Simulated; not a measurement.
**RbMgF3: a listed cell, distorted in several ways**

A set of self-consistent runs on RbMgF3 under moves of single atoms, further strains and shifts, swapped elements, distortions that keep the symmetry, to map its energy surface near the listed cell.

Method: DFT PBE, scalar-relativistic, plane waves, PAW.

**1. The system as given**

Symmetry: Pm-3m, No. 221, cubic system. The conventional cell has a = 4.057 Å, b = 4.057 Å, c = 4.057 Å, α = 90.00°, β = 90.00°, γ = 90.00°. Rb (site symmetry m-3m) has 12 F at 2.87 Å as nearest neighbours. Around Mg (site symmetry m-3m) lie 6 F at 2.03 Å. Around F (site symmetry 4/mmm) lie 2 Mg at 2.03 Å and 4 Rb at 2.87 Å.

Coordinates:

```
Rb Mg F
1.0
     4.05693    0.00000    0.00000
     0.00000    4.05693    0.00000
     0.00000    0.00000    4.05693
Rb Mg F
1 1 3
Cartesian
  0.0000 0.0000 0.0000
  2.0285 2.0285 2.0285
  0.0000 2.0285 2.0285
  2.0285 0.0000 2.0285
  2.0285 2.0285 0.0000
```

The structure comes from the Materials Project (structure only).

**2. A distortion that keeps the symmetry**

What differs from the listed cell: strain xx, yy, zz, yz, xz, xy = -0.7, -0.7, -0.7, +0.0, +0.0, +0.0 %.

Contents of input.yaml:

```yaml
crystal:
  lattice:
    - [4.0290222941, 0.0, 0.0]
    - [0.0, 4.0290222941, 0.0]
    - [0.0, 0.0, 4.0290222941]
  atoms:
    - { symbol: Rb, position: [0.0, 0.0, 0.0] }
    - { symbol: Mg, position: [0.5, 0.5, 0.5] }
    - { symbol: F, position: [0.0, 0.5, 0.5] }
    - { symbol: F, position: [0.5, 0.0, 0.5] }
    - { symbol: F, position: [0.5, 0.5, 0.0] }
basis:
  ecutwfc: 420
kpoints:
  mp_grid: { grid: [6, 6, 6] }
hamiltonian:
  xc: pbe
scf:
  occupations: { method: gaussian, width: 0.02 }
output:
  forces: true
  stress: true
  eigenvalues: true
```

Output, cut to the lines that bear on the results:

```text
Warning: RAYON_NUM_THREADS=1 ignored (pool sized by the plan → 1); use --threads N
[...]
Pseudopotentials: kind: paw
Pseudopotential: Rb, paw, valence charge 9, recommended cutoff 420 eV (normal), Rb.paw
Pseudopotential: Mg, paw, valence charge 10, recommended cutoff 420 eV (normal), Mg.paw
Pseudopotential: F, paw, valence charge 7, recommended cutoff 420 eV (normal), F.paw
Functional definition: PBE
[...]
Crystal: 5 atoms, lattice volume = 65.403 Å³
Basis set: ecut = 420 eV, 1309 PW (Γ), exchange–correlation on 54×54×54 points (8 copies of the dense FFT grid, shifted against one another)
Bands: 25, of which v1, the nominal top of the filled ones, is band 20 counted from 1 (19 counted from 0)
Symmetry: 48 space group operations
Space group: Pm-3m (ITA 221), of the structure as read, at distance tolerance 4.0e-5 Å
k-points: 20 of 216
[...]
SCF iter   1: F=—  HF=-7624.014345 eV  |F-HF|=—  |Δ(HF+E_count)|=         —  Δρ=5.40e-4  dr2=5.48e-5  ethr=1.77e-3  ⟨swp⟩=6.8  Hψ=2557  notcnv=0
[...]
SCF iter   6: F=-7624.014829 eV  HF=-7624.014829 eV  |F-HF|=3.29e-9  |Δ(HF+E_count)|=   3.64e-8  Δρ=2.63e-6  dr2=1.93e-9  ethr=2.50e-10  ⟨swp⟩=5.2  Hψ=1957  notcnv=0
[...]
SCF converged after 6 iterations
Free energy (F): -7624.014829 eV
[...]
E sigma→0 (E₀):  -7624.014829 eV
Fermi energy:    7.248573 eV
[...]
--- Forces (eV/Å), atoms counted from 1 ---
  atom   1  Rb    -0.00000000    -0.00000000     0.00000000
  atom   2  Mg     0.00000000     0.00000000     0.00000000
  atom   3  F      0.00000000     0.00000000     0.00000000
  atom   4  F      0.00000000    -0.00000000    -0.00000000
  atom   5  F      0.00000000    -0.00000000     0.00000000
[...]
--- Stress (GPa, compression-positive) ---
        5.696625       0.000000       0.000000
        0.000000       5.696625      -0.000000
        0.000000      -0.000000       5.696625
  P = ⅓ Tr σ = 5.6966 GPa (56.966 kbar)
--- Band table (eV; the first three rows and the last of 20) ---
  k-point 0: bands = ["-67.4621", "-34.2234", "-34.2234", "-34.2234", "-18.6128", "-16.3618", "-15.9243", "-15.9243", "-2.7294", "-2.7294", "-2.7294", "1.3677", "1.3677", "1.3677", "2.8739", "2.8739", "2.8739", "3.3221", "3.3221", "3.3221", "11.0159", "13.3516", "13.3516", "16.0218"]
[...]
```

Run time: 1.6 s. Hardware: 1 thread of an x86-64 CPU, shared host; peak memory 0.37 GiB.

**3. A distortion of lower symmetry**

Against the listed cell: strain xx, yy, zz, yz, xz, xy = -2.3, -2.3, -2.3, -2.0, -2.0, +2.0 %; atoms moved by 0.10 Å root mean square, at most 0.16 Å.

Contents of input.yaml:

```yaml
crystal:
  lattice:
    - [3.9654907076, 0.08113868, -0.08113868]
    - [0.08113868, 3.9654907076, -0.08113868]
    - [-0.08113868, -0.08113868, 3.9654907076]
  atoms:
    - { symbol: Rb, position: [0.0051508916, 0.0051508916, -0.0051508916] }
    - { symbol: Mg, position: [0.5221031208, 0.5221031208, 0.4778968792] }
    - { symbol: F, position: [0.0025875303, 0.4898542185, 0.5196957612] }
    - { symbol: F, position: [0.4803042388, 0.0025875303, 0.5101457815] }
    - { symbol: F, position: [0.4898542185, 0.4803042388, -0.0025875303] }
basis:
  ecutwfc: 420
kpoints:
  mp_grid: { grid: [6, 6, 6] }
hamiltonian:
  xc: pbe
scf:
  occupations: { method: gaussian, width: 0.02 }
output:
  forces: true
  stress: true
  eigenvalues: true
```

Output, cut to the lines that bear on the results:

```text
Warning: RAYON_NUM_THREADS=1 ignored (pool sized by the plan → 1); use --threads N
[...]
[... 5 set-up lines as earlier in the session ...]
[...]
Crystal: 5 atoms, lattice volume = 62.281 Å³
Basis set: ecut = 420 eV, 1237 PW (Γ), exchange–correlation on 54×54×54 points (8 copies of the dense FFT grid, shifted against one another)
Bands: 25, of which v1, the nominal top of the filled ones, is band 20 counted from 1 (19 counted from 0)
Symmetry: 3 space group operations
Space group: R3 (ITA 146), of the structure as read, at distance tolerance 4.0e-5 Å
k-points: 40 of 216 (time reversal used)
[...]
SCF iter   1: F=—  HF=-7623.612934 eV  |F-HF|=—  |Δ(HF+E_count)|=         —  Δρ=6.05e-4  dr2=8.24e-5  ethr=1.77e-3  ⟨swp⟩=6.6  Hψ=5181  notcnv=0
[...]
SCF iter   6: F=-7623.613539 eV  HF=-7623.613539 eV  |F-HF|=7.16e-9  |Δ(HF+E_count)|=   2.26e-9  Δρ=3.86e-6  dr2=9.23e-9  ethr=2.50e-10  ⟨swp⟩=5.2  Hψ=3866  notcnv=0
[...]
SCF converged after 6 iterations
Free energy (F): -7623.613539 eV
[...]
E sigma→0 (E₀):  -7623.613539 eV
Fermi energy:    7.944116 eV
[...]
--- Forces (eV/Å), atoms counted from 1 ---
  atom   1  Rb    -0.09649631    -0.09649631     0.09649631
  atom   2  Mg    -0.86873618    -0.86873618     0.86873618
  atom   3  F      0.28336525     0.27493326    -0.40691509
  atom   4  F      0.40691509     0.28336525    -0.27493326
  atom   5  F      0.27493326     0.40691509    -0.28336525
[...]
--- Stress (GPa, compression-positive) ---
       11.601563      -2.705178       2.705179
       -2.705179      11.601563       2.705178
        2.705178       2.705179      11.601563
  P = ⅓ Tr σ = 11.6016 GPa (116.016 kbar)
--- Band table (eV; the first three rows and the last of 40) ---
[... band rows left out ...]
[...]
```

Run time: 4.3 s. Hardware: 1 thread of an x86-64 CPU, shared host; peak memory 0.42 GiB.

**4. One element swapped, cell strained: Mg → Zn, first probe**

Against the listed cell: Zn takes all sites of Mg, and lengths are scaled by 0.979 as a first guess of the size; strain xx, yy, zz, yz, xz, xy = -3.5, -3.5, -3.5, +0.0, +0.0, +0.0 %.

Contents of input.yaml:

```yaml
crystal:
  lattice:
    - [3.8315658105, 0.0, 0.0]
    - [0.0, 3.8315658105, 0.0]
    - [0.0, 0.0, 3.8315658105]
  atoms:
    - { symbol: Rb, position: [0.0, 0.0, 0.0] }
    - { symbol: Zn, position: [0.5, 0.5, 0.5] }
    - { symbol: F, position: [0.0, 0.5, 0.5] }
    - { symbol: F, position: [0.5, 0.0, 0.5] }
    - { symbol: F, position: [0.5, 0.5, 0.0] }
basis:
  ecutwfc: 420
kpoints:
  mp_grid: { grid: [6, 6, 6] }
hamiltonian:
  xc: pbe
scf:
  occupations: { method: gaussian, width: 0.1 }
output:
  forces: true
  stress: true
  eigenvalues: true
```

Output, cut to the lines that bear on the results:

```text
Warning: RAYON_NUM_THREADS=1 ignored (pool sized by the plan → 1); use --threads N
[...]
[... 2 set-up lines as earlier in the session ...]
Pseudopotential: Zn, paw, valence charge 12, recommended cutoff 420 eV (normal), Zn.paw
[... 2 set-up lines as earlier in the session ...]
[...]
Crystal: 5 atoms, lattice volume = 56.251 Å³
Basis set: ecut = 420 eV, 1045 PW (Γ), exchange–correlation on 54×54×54 points (8 copies of the dense FFT grid, shifted against one another)
Bands: 26, of which v1, the nominal top of the filled ones, is band 21 counted from 1 (20 counted from 0)
[... 1 set-up line as earlier in the session ...]
Space group: Pm-3m (ITA 221), of the structure as read, at distance tolerance 3.8e-5 Å
k-points: 20 of 216
[...]
SCF iter   1: F=—  HF=-9014.329379 eV  |F-HF|=—  |Δ(HF+E_count)|=         —  Δρ=1.16e-3  dr2=2.62e-4  ethr=1.77e-3  ⟨swp⟩=6.2  Hψ=2672  notcnv=0
[...]
SCF iter   6: F=-9014.329298 eV  HF=-9014.329298 eV  |F-HF|=4.61e-8  |Δ(HF+E_count)|=   4.43e-9  Δρ=1.42e-5  dr2=8.65e-8  ethr=2.38e-10  ⟨swp⟩=3.4  Hψ=2347  notcnv=0
[...]
SCF converged after 6 iterations
Free energy (F): -9014.329298 eV
[...]
E sigma→0 (E₀):  -9014.329298 eV
Fermi energy:    10.406755 eV
[...]
--- Forces (eV/Å), atoms counted from 1 ---
  atom   1  Rb    -0.00000000    -0.00000000    -0.00000000
  atom   2  Zn     0.00000000     0.00000000     0.00000000
  atom   3  F      0.00000000    -0.00000000     0.00000000
  atom   4  F      0.00000000    -0.00000000    -0.00000000
  atom   5  F      0.00000000     0.00000000    -0.00000000
[...]
--- Stress (GPa, compression-positive) ---
       34.078716       0.000000       0.000000
        0.000000      34.078716       0.000000
        0.000000       0.000000      34.078716
  P = ⅓ Tr σ = 34.0787 GPa (340.787 kbar)
--- Band table (eV; the first three rows and the last of 20) ---
[... band rows left out ...]
[...]
```

Wall time 1.6 s (1 thread of an x86-64 CPU, shared host); peak memory 0.38 GiB.

**5. One element swapped, cell strained: Mg → Zn**

Edit input.yaml of step 4 so:

```diff
@@ -18,3 +18,3 @@
 scf:
-  occupations: { method: gaussian, width: 0.1 }
+  occupations: { method: gaussian, width: 0.02 }
 output:
@@ -23 +23,2 @@
   eigenvalues: true
+  populations: true
```

Output, cut to the lines that bear on the results:

```text
Warning: RAYON_NUM_THREADS=1 ignored (pool sized by the plan → 1); use --threads N
[...]
[... 5 set-up lines as earlier in the session ...]
[...]
Crystal: 5 atoms, lattice volume = 56.251 Å³
Basis set: ecut = 420 eV, 1045 PW (Γ), exchange–correlation on 54×54×54 points (8 copies of the dense FFT grid, shifted against one another)
Bands: 26, of which v1, the nominal top of the filled ones, is band 21 counted from 1 (20 counted from 0)
[... 2 set-up lines as earlier in the session ...]
k-points: 20 of 216
[...]
SCF converged after 6 iterations
Free energy (F): -9014.329298 eV
[...]
E sigma→0 (E₀):  -9014.329298 eV
Fermi energy:    10.404378 eV
[...]
--- Forces (eV/Å), atoms counted from 1 ---
  atom   1  Rb    -0.00000000     0.00000000    -0.00000000
  atom   2  Zn     0.00000000    -0.00000000    -0.00000000
  atom   3  F      0.00000000    -0.00000000     0.00000000
  atom   4  F      0.00000000    -0.00000000     0.00000000
  atom   5  F      0.00000000    -0.00000000     0.00000000
[...]
--- Stress (GPa, compression-positive) ---
       34.078662      -0.000000       0.000000
       -0.000000      34.078662       0.000000
        0.000000       0.000000      34.078662
  P = ⅓ Tr σ = 34.0787 GPa (340.787 kbar)
--- Band table (eV; the first three rows and the last of 20) ---
[... band rows left out ...]
[...]
--- Löwdin populations: 5 sites ---
  site symbol       q [e]
     0     Rb      8.1695
     1     Zn     10.4286
     2      F      7.7337
     3      F      7.7337
     4      F      7.7337
  spilling = 0.004784 (of n_electrons = 42.000000)
```

Run time: 2.3 s. Hardware: 1 thread of an x86-64 CPU, shared host; peak memory 0.38 GiB.

By site:

```
atom  Löwdin electrons
 Rb1              8.17
 Zn2             10.43
  F3              7.73
  F4              7.73
  F5              7.73
```

The Löwdin counts miss 0.20 of the 42 electrons, which the atomic orbitals do not span, so they are no charges.

**6. One atom moved**

Against the listed cell: atom 3 (F) moved by 0.04 Å.

Contents of input.yaml:

```yaml
crystal:
  lattice:
    - [4.056934, 0.0, 0.0]
    - [0.0, 4.056934, 0.0]
    - [0.0, 0.0, 4.056934]
  atoms:
    - { symbol: Rb, position: [0.0, 0.0, 0.0] }
    - { symbol: Mg, position: [0.5, 0.5, 0.5] }
    - { symbol: F, position: [0.005521411, 0.4994799028, 0.5096057762] }
    - { symbol: F, position: [0.5, 0.0, 0.5] }
    - { symbol: F, position: [0.5, 0.5, 0.0] }
basis:
  ecutwfc: 420
kpoints:
  mp_grid: { grid: [6, 6, 6] }
hamiltonian:
  xc: pbe
scf:
  occupations: { method: gaussian, width: 0.02 }
output:
  forces: true
  stress: true
  eigenvalues: true
```

Output, cut to the lines that bear on the results:

```text
Warning: RAYON_NUM_THREADS=1 ignored (pool sized by the plan → 1); use --threads N
[...]
[... 5 set-up lines as earlier in the session ...]
[...]
Crystal: 5 atoms, lattice volume = 66.772 Å³
Basis set: ecut = 420 eV, 1309 PW (Γ), exchange–correlation on 60×60×60 points (8 copies of the dense FFT grid, shifted against one another)
Bands: 25, of which v1, the nominal top of the filled ones, is band 20 counted from 1 (19 counted from 0)
Symmetry: 1 space group operations
Space group: P1 (ITA 1), of the structure as read, at distance tolerance 4.1e-5 Å
k-points: 112 of 216 (time reversal used)
[...]
SCF iter   1: F=—  HF=-7624.050488 eV  |F-HF|=—  |Δ(HF+E_count)|=         —  Δρ=5.27e-4  dr2=5.62e-5  ethr=1.77e-3  ⟨swp⟩=6.6  Hψ=14350  notcnv=0
[...]
SCF iter   6: F=-7624.051363 eV  HF=-7624.051363 eV  |F-HF|=1.21e-9  |Δ(HF+E_count)|=   1.46e-8  Δρ=4.17e-6  dr2=7.26e-9  ethr=2.50e-10  ⟨swp⟩=3.6  Hψ=11077  notcnv=0
[...]
SCF converged after 6 iterations
Free energy (F): -7624.051363 eV
[...]
E sigma→0 (E₀):  -7624.051363 eV
Fermi energy:    6.957351 eV
[...]
--- Forces (eV/Å), atoms counted from 1 ---
  atom   1  Rb     0.00719680    -0.00212263     0.03879429
  atom   2  Mg     0.10365128    -0.00173470     0.03202479
  atom   3  F     -0.19708599     0.00722946    -0.13321051
  atom   4  F      0.04301959    -0.00405794    -0.01261833
  atom   5  F      0.04319339     0.00068542     0.07501156
[...]
--- Stress (GPa, compression-positive) ---
        3.983566       0.000122      -0.002228
        0.000122       3.944920      -0.000984
       -0.002228      -0.000984       3.938419
  P = ⅓ Tr σ = 3.9556 GPa (39.556 kbar)
--- Band table (eV; the first three rows and the last of 112) ---
[... band rows left out ...]
[...]
```

Wall time 12 s (1 thread of an x86-64 CPU, shared host); peak memory 0.51 GiB.

**7. A distortion that keeps the symmetry**

Against the listed cell: strain xx, yy, zz, yz, xz, xy = -3.3, -3.3, -3.3, +0.0, +0.0, +0.0 %.

Contents of input.yaml:

```yaml
crystal:
  lattice:
    - [3.9230146087, 0.0, 0.0]
    - [0.0, 3.9230146087, 0.0]
    - [0.0, 0.0, 3.9230146087]
  atoms:
    - { symbol: Rb, position: [0.0, 0.0, 0.0] }
    - { symbol: Mg, position: [0.5, 0.5, 0.5] }
    - { symbol: F, position: [0.0, 0.5, 0.5] }
    - { symbol: F, position: [0.5, 0.0, 0.5] }
    - { symbol: F, position: [0.5, 0.5, 0.0] }
basis:
  ecutwfc: 420
kpoints:
  mp_grid: { grid: [6, 6, 6] }
hamiltonian:
  xc: pbe
scf:
  occupations: { method: gaussian, width: 0.02 }
output:
  forces: true
  stress: true
  eigenvalues: true
```

Output, cut to the lines that bear on the results:

```text
Warning: RAYON_NUM_THREADS=1 ignored (pool sized by the plan → 1); use --threads N
[...]
[... 5 set-up lines as earlier in the session ...]
[...]
Crystal: 5 atoms, lattice volume = 60.375 Å³
Basis set: ecut = 420 eV, 1189 PW (Γ), exchange–correlation on 54×54×54 points (8 copies of the dense FFT grid, shifted against one another)
Bands: 25, of which v1, the nominal top of the filled ones, is band 20 counted from 1 (19 counted from 0)
[... 1 set-up line as earlier in the session ...]
Space group: Pm-3m (ITA 221), of the structure as read, at distance tolerance 3.9e-5 Å
k-points: 20 of 216
[...]
SCF iter   1: F=—  HF=-7623.711897 eV  |F-HF|=—  |Δ(HF+E_count)|=         —  Δρ=6.41e-4  dr2=5.18e-5  ethr=1.77e-3  ⟨swp⟩=7.0  Hψ=2593  notcnv=0
[...]
SCF iter   6: F=-7623.712483 eV  HF=-7623.712483 eV  |F-HF|=4.54e-10  |Δ(HF+E_count)|=   3.69e-9  Δρ=2.87e-6  dr2=3.34e-9  ethr=2.50e-10  ⟨swp⟩=5.0  Hψ=1981  notcnv=0
[...]
SCF converged after 6 iterations
Free energy (F): -7623.712483 eV
[...]
E sigma→0 (E₀):  -7623.712483 eV
Fermi energy:    8.442448 eV
[...]
--- Forces (eV/Å), atoms counted from 1 ---
  atom   1  Rb    -0.00000000    -0.00000000    -0.00000000
  atom   2  Mg     0.00000000     0.00000000     0.00000000
  atom   3  F      0.00000000     0.00000000     0.00000000
  atom   4  F     -0.00000000    -0.00000000     0.00000000
  atom   5  F      0.00000000    -0.00000000     0.00000000
[...]
--- Stress (GPa, compression-positive) ---
       14.162094      -0.000000       0.000000
        0.000000      14.162094       0.000000
        0.000000       0.000000      14.162094
  P = ⅓ Tr σ = 14.1621 GPa (141.621 kbar)
--- Band table (eV; the first three rows and the last of 20) ---
[... band rows left out ...]
[...]
```

It took 1.6 s on 1 thread of an x86-64 CPU, shared host; peak memory 0.37 GiB.

**8. One atom moved**

The change: atom 5 (F) moved by 0.38 Å.

Edit input.yaml of step 7 so:

```diff
@@ -2,5 +2,5 @@
   lattice:
-    - [3.9230146087, 0.0, 0.0]
-    - [0.0, 3.9230146087, 0.0]
-    - [0.0, 0.0, 3.9230146087]
+    - [4.056934, 0.0, 0.0]
+    - [0.0, 4.056934, 0.0]
+    - [0.0, 0.0, 4.056934]
   atoms:
@@ -10,3 +10,3 @@
     - { symbol: F, position: [0.5, 0.0, 0.5] }
-    - { symbol: F, position: [0.5, 0.5, 0.0] }
+    - { symbol: F, position: [0.5, 0.5924343359, 0.0] }
 basis:
```

Output, cut to the lines that bear on the results:

```text
Warning: RAYON_NUM_THREADS=1 ignored (pool sized by the plan → 1); use --threads N
[...]
[... 5 set-up lines as earlier in the session ...]
[...]
Crystal: 5 atoms, lattice volume = 66.772 Å³
Basis set: ecut = 420 eV, 1309 PW (Γ), exchange–correlation on 60×60×60 points (8 copies of the dense FFT grid, shifted against one another)
Bands: 25, of which v1, the nominal top of the filled ones, is band 20 counted from 1 (19 counted from 0)
Symmetry: 4 space group operations
Space group: Pmm2 (ITA 25), of the structure as read, at distance tolerance 4.1e-5 Å
k-points: 64 of 216 (time reversal used)
[...]
SCF iter   1: F=—  HF=-7623.804422 eV  |F-HF|=—  |Δ(HF+E_count)|=         —  Δρ=5.91e-4  dr2=7.53e-5  ethr=1.77e-3  ⟨swp⟩=6.6  Hψ=8240  notcnv=0
[...]
SCF iter   7: F=-7623.805124 eV  HF=-7623.805124 eV  |F-HF|=3.75e-8  |Δ(HF+E_count)|=   3.99e-8  Δρ=9.10e-6  dr2=4.54e-8  ethr=2.50e-10  ⟨swp⟩=4.1  Hψ=5384  notcnv=0
[...]
SCF converged after 7 iterations
Free energy (F): -7623.805124 eV
[...]
E sigma→0 (E₀):  -7623.805124 eV
Fermi energy:    6.958352 eV
[...]
--- Forces (eV/Å), atoms counted from 1 ---
  atom   1  Rb     0.00000000     0.44021003     0.00000000
  atom   2  Mg     0.00000000     0.33264529     0.00000000
  atom   3  F      0.00000000    -0.10998853     0.00000000
  atom   4  F      0.00000000     0.72988057     0.00000000
  atom   5  F      0.00000000    -1.39276191     0.00000000
[...]
--- Stress (GPa, compression-positive) ---
        5.379600       0.000000       0.000000
        0.000000       4.538992       0.000000
        0.000000       0.000000       4.218867
  P = ⅓ Tr σ = 4.7125 GPa (47.125 kbar)
--- Band table (eV; the first three rows and the last of 64) ---
[... band rows left out ...]
[...]
```

Wall time 8.3 s (1 thread of an x86-64 CPU, shared host); peak memory 0.45 GiB.

Sizes of the forces (eV/Å): Rb1 0.44, Mg2 0.33, F3 0.11, F4 0.73, F5 1.39.

**9. Results**

| step | case | energy (meV/atom) | pressure (GPa) | largest force (eV/Å) | gap on the mesh (eV) |
| --- | --- | --- | --- | --- | --- |
|  | listed cell, run earlier | 0 | 3.9 | 0.00 | 7.36 |
| 2 | a distortion that keeps the symmetry | +8.3 | 5.7 | 0.00 | 7.53 |
| 3 | a distortion of lower symmetry | +88.5 | 11.6 | 1.50 | 7.82 |
| 5 | one element swapped, cell strained: Mg → Zn | n/a | 34.1 | 0.00 | 4.60 |
| 6 | one atom moved | +1.0 | 4.0 | 0.24 | 7.36 |
| 7 | a distortion that keeps the symmetry | +68.7 | 14.2 | 0.00 | 8.25 |
| 8 | one atom moved | +50.2 | 4.7 | 1.39 | 7.10 |

Energies are counted from the listed cell, with the smearing taken to zero. Other atoms or functionals have another zero of energy (n/a). 

The listed cell carries 3.9 GPa and forces up to 0.00 eV/Å at this level, so it is not this functional's equilibrium. The lowest comparable point ties with the listed cell within 3 meV/atom. The costliest is step 3, at 89 meV/atom. Among the distorted cells of the listed formula and level the largest force, 1.50 eV/Å, acts on Mg2 in step 3. Among the distorted cells of the listed formula and level the gap runs from 7.10 eV to 8.25 eV.

The gaps are Kohn-Sham values of a semilocal functional, not quasiparticle or optical gaps. Such gaps usually fall short of the measured ones.
